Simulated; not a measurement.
# CH3ClO2Si: one molecule under many settings

How do the results and run time of CH3ClO2Si respond when the settings are drawn wide?

Program: an electronic-structure code, Gaussian basis. Level of theory: the settings change from run to run. These are calculated values, not measurements.

**1. The geometry**

The structure was relaxed beforehand with PBE0-D4 in a triple-zeta def2 set.

SMILES `O=C[SiH](O)Cl`, 8 atoms, charge 0, spin multiplicity 1.

Atoms are counted from 1 here; the program's logs count them from 0.

Bond lengths: O1–C2 1.208 Å, C2–Si3 1.921 Å, C2–H6 1.112 Å, Si3–O4 1.624 Å, Si3–Cl5 2.050 Å, Si3–H7 1.476 Å, O4–H8 0.964 Å. Angles: O1–C2–Si3 117.3°, O1–C2–H6 119.8°, Si3–C2–H6 122.9°, C2–Si3–O4 105.0°, C2–Si3–Cl5 105.5°, C2–Si3–H7 115.3°, O4–Si3–Cl5 113.4°, O4–Si3–H7 110.2°, Cl5–Si3–H7 107.4°, Si3–O4–H8 113.7°.

**2. B97M-V/def2-TZVPP**

Options: a point charge of -1.00 e beside it, relativity set to scalar.

Input file in.yaml:

```yaml
crystal:
  periodic: [false, false, false]
  atoms:
    - {symbol: O, position_ang: [0.682025, 0.663964, 1.688351]}
    - {symbol: C, position_ang: [-0.032419, 0.978408, 0.765931]}
    - {symbol: Si, position_ang: [-0.321869, -0.331045, -0.609600]}
    - {symbol: O, position_ang: [0.397222, -1.681068, -0.064254]}
    - {symbol: Cl, position_ang: [0.559773, 0.438081, -2.292877]}
    - {symbol: H, position_ang: [-0.459971, 2.004506, 0.723254]}
    - {symbol: H, position_ang: [-1.735415, -0.601739, -0.937043]}
    - {symbol: H, position_ang: [1.002654, -1.528207, 0.670438]}
basis:
  gaussian: {orbitals: def2-TZVPP, point_charges: [{charge: -1.00, position_ang: [5.091, -0.467, 0.172]}]}
hamiltonian: {xc: {name: B97M-V}, pseudopotentials: {relativity: scalar}}
output: {forces: true}
```

Launch:

```bash
$ dft run in.yaml --threads 2 --pin off --events-out ev --progress --plain --max-ram 4352MiB
```

Output, shortened:

```text
Functional definition: B97M-V
  name "B97M-V"
  cite "Mardirossian & Head-Gordon, J. Chem. Phys. 142, 074111 (2015) doi:10.1063/1.4907719"
  cite "Becke, J. Chem. Phys. 107, 8554 (1997) doi:10.1063/1.475007"
  cite "Vydrov & Van Voorhis, J. Chem. Phys. 133, 244103 (2010) doi:10.1063/1.3521275"
  # Of w^i u^j: cxij and so on, Table III.
[...]
  gx(w, u) = cx00 + cx01*u + cx02*u^2 + (cx10 + cx11*u)*w
  gss(w, u) = css00 + css02*u^2 + css10*w + (css32*w^3 + css42*w^4)*u^2
  gos(w, u) = cos00 + cos01*u + cos03*u^3 + cos10*w + cos32*w^3*u^2
[...]
      + integral(e_c_pw_mod_opposite_spin*gos(b97_w_opposite, b97_u_opposite)) + vv10(b, c)
1241 factors; their error is unknown
[...]
mean field -25630.66186468 eV, -941.9094504402 hartree, gradient 4.6e-5 eV, S^2 0.000000; 0 other end points of the search recorded, 0 dependent functions left out
[...]
reference -25630.66191841 eV, -941.9094524150 hartree; 28, 28 occupied and 191, 191 virtual orbitals, 1241 factors
Total energy: -25630.66191841 eV, -941.9094524150 hartree
Relativity: scalar
Atom 0 at     0.682025     0.663964     1.688351 Å, force    -0.277629     0.074201    -0.131231 eV/Å
Atom 1 at    -0.032419     0.978408     0.765931 Å, force     0.079710    -0.113506     0.110423 eV/Å
Atom 2 at    -0.321869    -0.331045    -0.609600 Å, force     0.617303    -0.138914     0.145442 eV/Å
Atom 3 at     0.397222    -1.681068    -0.064254 Å, force    -0.339841     0.231769     0.045516 eV/Å
Atom 4 at     0.559773     0.438081    -2.292877 Å, force    -0.174069    -0.054819     0.077675 eV/Å
Atom 5 at    -0.459971     2.004506     0.723254 Å, force     0.039703     0.008575    -0.018373 eV/Å
Atom 6 at    -1.735415    -0.601739    -0.937043 Å, force     0.002847    -0.010641     0.004982 eV/Å
Atom 7 at     1.002654    -1.528207     0.670438 Å, force     0.121740     0.020334    -0.245739 eV/Å
Dipole moment:     0.026128     0.107362     0.096063 e Å
```

Run time: 7.5 s. Hardware: 2 threads of INTEL XEON PLATINUM 8581C at 2.10GHz, shared host; peak memory 0.36 GiB.

Largest force 0.649 eV/Å, dipole 0.70 D.

**3. wB97/cc-pVTZ**

This run has a point charge of 1.00 e beside it, the search for lower states set to light.

Edit in.yaml of step 2 so:

```diff
@@ -12,4 +12,4 @@
 basis:
-  gaussian: {orbitals: def2-TZVPP, point_charges: [{charge: -1.00, position_ang: [5.091, -0.467, 0.172]}]}
-hamiltonian: {xc: {name: B97M-V}, pseudopotentials: {relativity: scalar}}
-output: {forces: true}
+  gaussian: {orbitals: cc-pVTZ, point_charges: [{charge: 1.00, position_ang: [4.939, -0.151, -0.343]}]}
+hamiltonian: {xc: {name: wB97}}
+scf: {lower_state_search: light}
```

The command is unchanged.

Output, shortened:

```text
Functional definition: wB97
  name "wB97"
  cite "Chai & Head-Gordon, J. Chem. Phys. 128, 084106 (2008) doi:10.1063/1.2834918"
  cite "Becke, J. Chem. Phys. 107, 8554 (1997) doi:10.1063/1.475007"
[...]
  # The coefficients of nought are those of the uniform gas.
[...]
      + integral(e_c_pw_opposite_spin*poly(b97_u_opposite, 1, cos1, cos2, cos3, cos4))
1226 factors; their error is unknown
346 factors; integrals over basis functions are off by at most 2.9e-5 eV
[...]
mean field -25583.96966536 eV, -940.1935437643 hartree, gradient 3.4e-5 eV, S^2 0.000000; 0 other end points of the search recorded, 0 dependent functions left out
reference -25583.96965604 eV, -940.1935434221 hartree; 28, 28 occupied and 172, 172 virtual orbitals, 1226 factors
Total energy: -25583.96965604 eV, -940.1935434221 hartree
```

It took 4.4 s on 2 threads of INTEL XEON PLATINUM 8581C at 2.10GHz, shared host; peak memory 0.38 GiB.

**4. r2SCAN0/def2-TZVPD**

Options: a point charge of 1.00 e beside it, D4 dispersion.

Edit in.yaml of step 3 so:

```diff
@@ -12,4 +12,3 @@
 basis:
-  gaussian: {orbitals: cc-pVTZ, point_charges: [{charge: 1.00, position_ang: [4.939, -0.151, -0.343]}]}
-hamiltonian: {xc: {name: wB97}}
-scf: {lower_state_search: light}
+  gaussian: {orbitals: def2-TZVPD, point_charges: [{charge: 1.00, position_ang: [5.637, 0.193, -0.370]}]}
+hamiltonian: {xc: {name: r2SCAN0}, dispersion: d4}
```

Launched as before.

Output, shortened:

```text
Functional definition: r2SCAN0
  name "r2SCAN0"
  cite "Bursch, Neugebauer, Ehlert & Grimme, J. Chem. Phys. 156, 134105 (2022) doi:10.1063/5.0086040"
  cite "Furness, Kaplan, Ning, Perdew & Sun, J. Phys. Chem. Lett. 11, 8208 (2020) doi:10.1021/acs.jpclett.0c02405"
  cite "Furness, Kaplan, Ning, Perdew & Sun, J. Phys. Chem. Lett. 11, 9248 (2020) doi:10.1021/acs.jpclett.0c03077"
  parent r2scan
[...]
1299 factors; their error is unknown
[...]
mean field -25580.14557178 eV, -940.0530109176 hartree, gradient 1.6e-5 eV, S^2 0.000000; 0 other end points of the search recorded, 0 dependent functions left out
reference -25580.14559145 eV, -940.0530116404 hartree; 28, 28 occupied and 205, 205 virtual orbitals, 1299 factors
Total energy: -25580.20030263 eV, -940.0550222393 hartree
```

It took 4.9 s on 2 threads of INTEL XEON PLATINUM 8581C at 2.10GHz, shared host; peak memory 0.51 GiB.

**5. CAM-B3LYP/STO-3G**

Options: D3(BJ) dispersion, high accuracy.

Edit in.yaml of step 4 so:

```diff
@@ -12,3 +12,5 @@
 basis:
-  gaussian: {orbitals: def2-TZVPD, point_charges: [{charge: 1.00, position_ang: [5.637, 0.193, -0.370]}]}
-hamiltonian: {xc: {name: r2SCAN0}, dispersion: d4}
+  gaussian: {orbitals: STO-3G}
+hamiltonian: {xc: {name: CAM-B3LYP}, dispersion: d3bj}
+accuracy: high
+output: {forces: true}
```

Launched as before.

Output, shortened:

```text
Functional definition: CAM-B3LYP
  name "CAM-B3LYP"
  cite "Yanai, Tew & Handy, Chem. Phys. Lett. 393, 51 (2004) doi:10.1016/j.cplett.2004.06.011"
  cite "Iikura, Tsuneda, Yanai & Hirao, J. Chem. Phys. 115, 3540 (2001) doi:10.1063/1.1383587"
  cite "Becke, Phys. Rev. A 38, 3098 (1988) doi:10.1103/PhysRevA.38.3098"
  cite "Lee, Yang & Parr, Phys. Rev. B 37, 785 (1988) doi:10.1103/PhysRevB.37.785"
  cite "Vosko, Wilk & Nusair, Can. J. Phys. 58, 1200 (1980) doi:10.1139/p80-159"
[...]
  # Exact exchange under (alpha + beta erf(omega r))/r, Becke's under what is left of 1/r.
[...]
744 factors; integrals over basis functions are off by at most 9.7e-9 eV
260 factors; integrals over basis functions are off by at most 8.3e-10 eV
[...]
mean field -25279.72195061 eV, -929.0126464740 hartree, gradient 4.0e-8 eV, S^2 0.000000; 0 other end points of the search recorded, 0 dependent functions left out
[...]
reference -25279.72196619 eV, -929.0126470464 hartree; 28, 28 occupied and 8, 8 virtual orbitals, 744 factors
Total energy: -25279.88203788 eV, -929.0185295727 hartree
Atom 0 at     0.682025     0.663964     1.688351 Å, force     2.651472    -1.169584     3.514338 eV/Å
Atom 1 at    -0.032419     0.978408     0.765931 Å, force    -2.207163     0.612288    -3.081189 eV/Å
Atom 2 at    -0.321869    -0.331045    -0.609600 Å, force    -1.917338     1.018509     0.864579 eV/Å
Atom 3 at     0.397222    -1.681068    -0.064254 Å, force    -1.240881    -2.298251    -1.781278 eV/Å
Atom 4 at     0.559773     0.438081    -2.292877 Å, force     0.595370     0.416176    -1.226355 eV/Å
Atom 5 at    -0.459971     2.004506     0.723254 Å, force    -0.357816     0.375435    -0.292320 eV/Å
Atom 6 at    -1.735415    -0.601739    -0.937043 Å, force     0.841231     0.069366     0.090475 eV/Å
Atom 7 at     1.002654    -1.528207     0.670438 Å, force     1.635125     0.976062     1.911750 eV/Å
Dipole moment:    -0.287419    -0.021879     0.415578 e Å
```

Run time: 1.7 s. Hardware: 2 threads of INTEL XEON PLATINUM 8581C at 2.10GHz, shared host.

Largest force 4.555 eV/Å, dipole 2.43 D.

**6. PBEsol/def2-SVP**

Set apart from the defaults: D3(BJ) with three-body dispersion.

Edit in.yaml of step 5 so:

```diff
@@ -12,5 +12,4 @@
 basis:
-  gaussian: {orbitals: STO-3G}
-hamiltonian: {xc: {name: CAM-B3LYP}, dispersion: d3bj}
-accuracy: high
+  gaussian: {orbitals: def2-SVP}
+hamiltonian: {xc: {name: PBEsol}, dispersion: d3bjatm}
 output: {forces: true}
```

The command is unchanged.

Output, shortened:

```text
Functional definition: PBEsol
  name "PBEsol"
  cite "Perdew et al., Phys. Rev. Lett. 100, 136406 (2008) doi:10.1103/PhysRevLett.100.136406"
  cite "Perdew, Burke & Ernzerhof, Phys. Rev. Lett. 77, 3865 (1996) doi:10.1103/PhysRevLett.77.3865"
  parent pbesol
[...]
1009 factors; their error is unknown
[...]
mean field -25505.61220114 eV, -937.3139600669 hartree, gradient 4.0e-5 eV, S^2 0.000000; 0 other end points of the search recorded, 0 dependent functions left out
[...]
reference -25505.61222968 eV, -937.3139611158 hartree; 28, 28 occupied and 65, 65 virtual orbitals, 1009 factors
Total energy: -25505.68961019 eV, -937.3168047970 hartree
Atom 0 at     0.682025     0.663964     1.688351 Å, force     0.702059    -0.436272     0.795904 eV/Å
Atom 1 at    -0.032419     0.978408     0.765931 Å, force    -0.291926    -0.224134    -0.566831 eV/Å
Atom 2 at    -0.321869    -0.331045    -0.609600 Å, force    -0.388194     0.629272    -0.077983 eV/Å
Atom 3 at     0.397222    -1.681068    -0.064254 Å, force    -0.050241    -0.985001    -0.225490 eV/Å
Atom 4 at     0.559773     0.438081    -2.292877 Å, force     0.226252     0.190705    -0.380375 eV/Å
Atom 5 at    -0.459971     2.004506     0.723254 Å, force    -0.323051     0.692409    -0.099117 eV/Å
Atom 6 at    -1.735415    -0.601739    -0.937043 Å, force    -0.374262    -0.098454    -0.091273 eV/Å
Atom 7 at     1.002654    -1.528207     0.670438 Å, force     0.499364     0.231475     0.645165 eV/Å
Dipole moment:    -0.170947     0.130505     0.088217 e Å
```

It took 0.9 s on 2 threads of INTEL XEON PLATINUM 8581C at 2.10GHz, shared host.

Largest force 1.147 eV/Å, dipole 1.12 D.

**7. r2SCAN50/def2-mTZVP**

Set apart from the defaults: a point charge of 1.00 e beside it, D3(BJ) with three-body dispersion, the search for lower states set to off.

Edit in.yaml of step 6 so:

```diff
@@ -12,4 +12,5 @@
 basis:
-  gaussian: {orbitals: def2-SVP}
-hamiltonian: {xc: {name: PBEsol}, dispersion: d3bjatm}
+  gaussian: {orbitals: def2-mTZVP, point_charges: [{charge: 1.00, position_ang: [4.420, 0.538, 0.068]}]}
+hamiltonian: {xc: {name: r2SCAN50}, dispersion: d3bjatm}
+scf: {lower_state_search: off}
 output: {forces: true}
```

Launched as before.

Output, shortened:

```text
Functional definition: r2SCAN50
  name "r2SCAN50"
  cite "Bursch, Neugebauer, Ehlert & Grimme, J. Chem. Phys. 156, 134105 (2022) doi:10.1063/5.0086040"
  cite "Furness, Kaplan, Ning, Perdew & Sun, J. Phys. Chem. Lett. 11, 8208 (2020) doi:10.1021/acs.jpclett.0c02405"
  cite "Furness, Kaplan, Ning, Perdew & Sun, J. Phys. Chem. Lett. 11, 9248 (2020) doi:10.1021/acs.jpclett.0c03077"
  parent r2scan
[...]
1073 factors; integrals over basis functions are off by at most 9.9e-4 eV
[...]
mean field -25578.41416292 eV, -939.9893828154 hartree, gradient 3.5e-6 eV, S^2 0.000000; 0 other end points of the search recorded, 0 dependent functions left out
[...]
reference -25578.41416910 eV, -939.9893830427 hartree; 28, 28 occupied and 92, 92 virtual orbitals, 1073 factors
Total energy: -25578.48338426 eV, -939.9919266529 hartree
Atom 0 at     0.682025     0.663964     1.688351 Å, force    -0.041499     0.152614    -0.533064 eV/Å
Atom 1 at    -0.032419     0.978408     0.765931 Å, force     0.082110     0.148253     0.175753 eV/Å
Atom 2 at    -0.321869    -0.331045    -0.609600 Å, force    -0.696207    -0.373003     0.135189 eV/Å
Atom 3 at     0.397222    -1.681068    -0.064254 Å, force     0.517502     0.561135     0.193177 eV/Å
Atom 4 at     0.559773     0.438081    -2.292877 Å, force     0.213881     0.023456     0.090927 eV/Å
Atom 5 at    -0.459971     2.004506     0.723254 Å, force     0.145421    -0.426364     0.086715 eV/Å
Atom 6 at    -1.735415    -0.601739    -0.937043 Å, force     0.350778     0.113154     0.069596 eV/Å
Atom 7 at     1.002654    -1.528207     0.670438 Å, force    -0.504544    -0.218807    -0.215922 eV/Å
Dipole moment:    -0.546272     0.145740     0.008872 e Å
Checks for a lower state left out: stability, starts, cluster_reference, orbital_swaps, neighbouring_geometries, increment
```

Run time: 2.2 s. Hardware: 2 threads of INTEL XEON PLATINUM 8581C at 2.10GHz, shared host.

Largest force 0.801 eV/Å, dipole 2.72 D.

**8. r2SCAN/pcseg-2**

Edit in.yaml of step 7 so:

```diff
@@ -12,5 +12,4 @@
 basis:
-  gaussian: {orbitals: def2-mTZVP, point_charges: [{charge: 1.00, position_ang: [4.420, 0.538, 0.068]}]}
-hamiltonian: {xc: {name: r2SCAN50}, dispersion: d3bjatm}
-scf: {lower_state_search: off}
+  gaussian: {orbitals: pcseg-2}
+hamiltonian: {xc: {name: r2SCAN}}
 output: {forces: true}
```

The command is unchanged.

Output, shortened:

```text
Functional definition: r2SCAN
  name "r2SCAN"
  cite "Furness, Kaplan, Ning, Perdew & Sun, J. Phys. Chem. Lett. 11, 8208 (2020) doi:10.1021/acs.jpclett.0c02405"
  cite "Furness, Kaplan, Ning, Perdew & Sun, J. Phys. Chem. Lett. 11, 9248 (2020) doi:10.1021/acs.jpclett.0c03077"
  parent r2scan
[...]
1152 factors; their error is unknown
[...]
mean field -25581.27346490 eV, -940.0944602253 hartree, gradient 2.2e-5 eV, S^2 0.000000; 0 other end points of the search recorded, 0 dependent functions left out
[...]
reference -25581.27347838 eV, -940.0944607207 hartree; 28, 28 occupied and 172, 172 virtual orbitals, 1152 factors
Total energy: -25581.27347838 eV, -940.0944607207 hartree
Atom 0 at     0.682025     0.663964     1.688351 Å, force     0.265330    -0.113110     0.333708 eV/Å
Atom 1 at    -0.032419     0.978408     0.765931 Å, force    -0.246258     0.077707    -0.297998 eV/Å
Atom 2 at    -0.321869    -0.331045    -0.609600 Å, force    -0.076832    -0.042779    -0.019392 eV/Å
Atom 3 at     0.397222    -1.681068    -0.064254 Å, force    -0.002868     0.020855     0.023125 eV/Å
Atom 4 at     0.559773     0.438081    -2.292877 Å, force     0.023651     0.018584    -0.038445 eV/Å
Atom 5 at    -0.459971     2.004506     0.723254 Å, force    -0.012357     0.059112    -0.001373 eV/Å
Atom 6 at    -1.735415    -0.601739    -0.937043 Å, force     0.038417    -0.002226     0.006444 eV/Å
Atom 7 at     1.002654    -1.528207     0.670438 Å, force     0.010917    -0.018142    -0.006068 eV/Å
Dipole moment:    -0.239647     0.150895     0.058538 e Å
```

Run time: 3.4 s. Hardware: 2 threads of INTEL XEON PLATINUM 8581C at 2.10GHz, shared host; peak memory 0.26 GiB.

Largest force 0.441 eV/Å, dipole 1.39 D.

**9. B3LYP/pcseg-2**

Options: charge +1, multiplicity 2, restricted open-shell orbitals, the search for lower states set to light.

Edit in.yaml of step 8 so:

```diff
@@ -13,3 +13,6 @@
   gaussian: {orbitals: pcseg-2}
-hamiltonian: {xc: {name: r2SCAN}}
+total_charge: 1
+magnetization: {spin_polarized: false, initial_magnetization: 1}
+hamiltonian: {xc: {name: B3LYP}}
+scf: {lower_state_search: light}
 output: {forces: true}
```

Launched as before.

Output, shortened:

```text
Functional definition: B3LYP
  name "B3LYP"
  cite "Stephens, Devlin, Chabalowski & Frisch, J. Phys. Chem. 98, 11623 (1994) doi:10.1021/j100096a001"
  cite "Becke, Phys. Rev. A 38, 3098 (1988) doi:10.1103/PhysRevA.38.3098"
  cite "Lee, Yang & Parr, Phys. Rev. B 37, 785 (1988) doi:10.1103/PhysRevB.37.785"
  cite "Vosko, Wilk & Nusair, Can. J. Phys. 58, 1200 (1980) doi:10.1139/p80-159"
[...]
1180 factors; their error is unknown
[...]
mean field -25576.61148640 eV, -939.9231356752 hartree, gradient 1.9e-5 eV, S^2 0.750000; 3 other end points of the search recorded, 0 dependent functions left out
[...]
reference -25576.61174539 eV, -939.9231451930 hartree; 28, 27 occupied and 172, 173 virtual orbitals, 1180 factors
Total energy: -25576.61174539 eV, -939.9231451930 hartree
Atom 0 at     0.682025     0.663964     1.688351 Å, force    -1.526914     0.630647    -1.927624 eV/Å
Atom 1 at    -0.032419     0.978408     0.765931 Å, force     1.728571     0.924927     3.177785 eV/Å
Atom 2 at    -0.321869    -0.331045    -0.609600 Å, force     0.106877    -2.530417    -2.529899 eV/Å
Atom 3 at     0.397222    -1.681068    -0.064254 Å, force    -0.236822     1.152243     0.311713 eV/Å
Atom 4 at     0.559773     0.438081    -2.292877 Å, force    -0.188641     0.126033     0.777655 eV/Å
Atom 5 at    -0.459971     2.004506     0.723254 Å, force    -0.121281    -0.055306    -0.149006 eV/Å
Atom 6 at    -1.735415    -0.601739    -0.937043 Å, force    -0.030064     0.437156     0.407449 eV/Å
Atom 7 at     1.002654    -1.528207     0.670438 Å, force     0.268274    -0.685283    -0.068072 eV/Å
Dipole moment:    -0.367715     0.640814     0.683862 e Å
```

Wall time 9 s (2 threads of INTEL XEON PLATINUM 8581C at 2.10GHz, shared host); peak memory 0.72 GiB.

Largest force 3.734 eV/Å.

**10. PBE0-DH/def2-SVP**

Set apart from the defaults: high accuracy.

Edit in.yaml of step 9 so:

```diff
@@ -12,7 +12,5 @@
 basis:
-  gaussian: {orbitals: pcseg-2}
-total_charge: 1
-magnetization: {spin_polarized: false, initial_magnetization: 1}
-hamiltonian: {xc: {name: B3LYP}}
-scf: {lower_state_search: light}
+  gaussian: {orbitals: def2-SVP}
+hamiltonian: {xc: {name: PBE0-DH}}
+accuracy: high
 output: {forces: true}
```

Same command.

Output, shortened:

```text
Functional definition: PBE0-DH
  name "PBE0-DH"
  cite "Brémond & Adamo, J. Chem. Phys. 135, 024106 (2011) doi:10.1063/1.3604569"
  cite "Perdew, Burke & Ernzerhof, Phys. Rev. Lett. 77, 3865 (1996) doi:10.1103/PhysRevLett.77.3865"
[...]
1997 factors; integrals over basis functions are off by at most 6.7e-9 eV
[...]
mean field -25553.65442687 eV, -939.0794792982 hartree, gradient 4.2e-8 eV, S^2 0.000000; 0 other end points of the search recorded, 0 dependent functions left out
13 core orbitals not correlated: weight in the atoms' cores, before any rotation towards them, 1.000 or more for the frozen orbitals, at most 0.000 for the correlated occupied ones
reference -25553.65442831 eV, -939.0794793512 hartree; 15, 15 occupied and 65, 65 virtual orbitals, 1997 factors
second order -24.26506501 eV of doubles, -0.00000000 eV of singles
[...]
Total energy: -25556.68756143 eV, -939.1909449377 hartree
Atom 0 at     0.682025     0.663964     1.688351 Å, force    -0.022479    -0.070665    -0.084478 eV/Å
Atom 1 at    -0.032419     0.978408     0.765931 Å, force     0.084609    -0.165990     0.043473 eV/Å
Atom 2 at    -0.321869    -0.331045    -0.609600 Å, force    -0.370860     0.367890    -0.057835 eV/Å
Atom 3 at     0.397222    -1.681068    -0.064254 Å, force     0.301852    -0.367934     0.273693 eV/Å
Atom 4 at     0.559773     0.438081    -2.292877 Å, force     0.088444     0.064047    -0.125799 eV/Å
Atom 5 at    -0.459971     2.004506     0.723254 Å, force    -0.063861     0.123349    -0.028870 eV/Å
Atom 6 at    -1.735415    -0.601739    -0.937043 Å, force     0.027195     0.027387     0.022629 eV/Å
Atom 7 at     1.002654    -1.528207     0.670438 Å, force    -0.044901     0.021917    -0.042813 eV/Å
Dipole moment:    -0.230819     0.154378     0.070772 e Å
```

Wall time 10 s (2 threads of INTEL XEON PLATINUM 8581C at 2.10GHz, shared host); peak memory 0.5 GiB.

Largest force 0.549 eV/Å, dipole 1.38 D.

**11. The runs in one table**

| level | charge | multiplicity | geometry | functions | energy (eV) | time |
| --- | --- | --- | --- | --- | --- | --- |
| B97M-V/def2-TZVPP | 0 | 1 | relaxed, point charge | 219 | -25630.662 | 7.5 s |
| wB97/cc-pVTZ | 0 | 1 | relaxed, point charge | 200 | -25583.970 | 4.4 s |
| r2SCAN0/def2-TZVPD | 0 | 1 | relaxed, point charge | 233 | -25580.200 | 4.9 s |
| CAM-B3LYP/STO-3G | 0 | 1 | relaxed | 36 | -25279.882 | 1.7 s |
| PBEsol/def2-SVP | 0 | 1 | relaxed | 93 | -25505.690 | 0.9 s |
| r2SCAN50/def2-mTZVP | 0 | 1 | relaxed, point charge | 120 | -25578.483 | 2.2 s |
| r2SCAN/pcseg-2 | 0 | 1 | relaxed | 200 | -25581.273 | 3.4 s |
| B3LYP/pcseg-2 | 1 | 2 | relaxed | 200 | -25576.612 | 9 s |
| PBE0-DH/def2-SVP | 0 | 1 | relaxed | 93 | -25556.688 | 10 s |

**12. Outcome**

| quantity | value |
| --- | --- |
| runs | 9 |
| quickest | PBEsol/def2-SVP, 0.9 s |
| slowest | PBE0-DH/def2-SVP, 10 s |
| spread of total energies, same state and geometry | 301.4 eV |
| dipole, same state and geometry | 1.12 to 2.43 D |

PBE0-DH/def2-SVP took 11 times as long as PBEsol/def2-SVP. The jobs differ in tasks and options as well as level. The totals spread over 301 eV; they can't be compared across methods or bases. At the PBE0-D4/def2-TZVP geometry and in the same state, runs without warnings or point charges leave forces up to 4.56 eV/Å (CAM-B3LYP/STO-3G). At that geometry and state the dipole changes by 118 % between the lowest and highest value.

Hardware used for the timed runs behind this: 2 threads of Intel Xeon Platinum 8581C. The machines were shared with other jobs. The program was a development build.
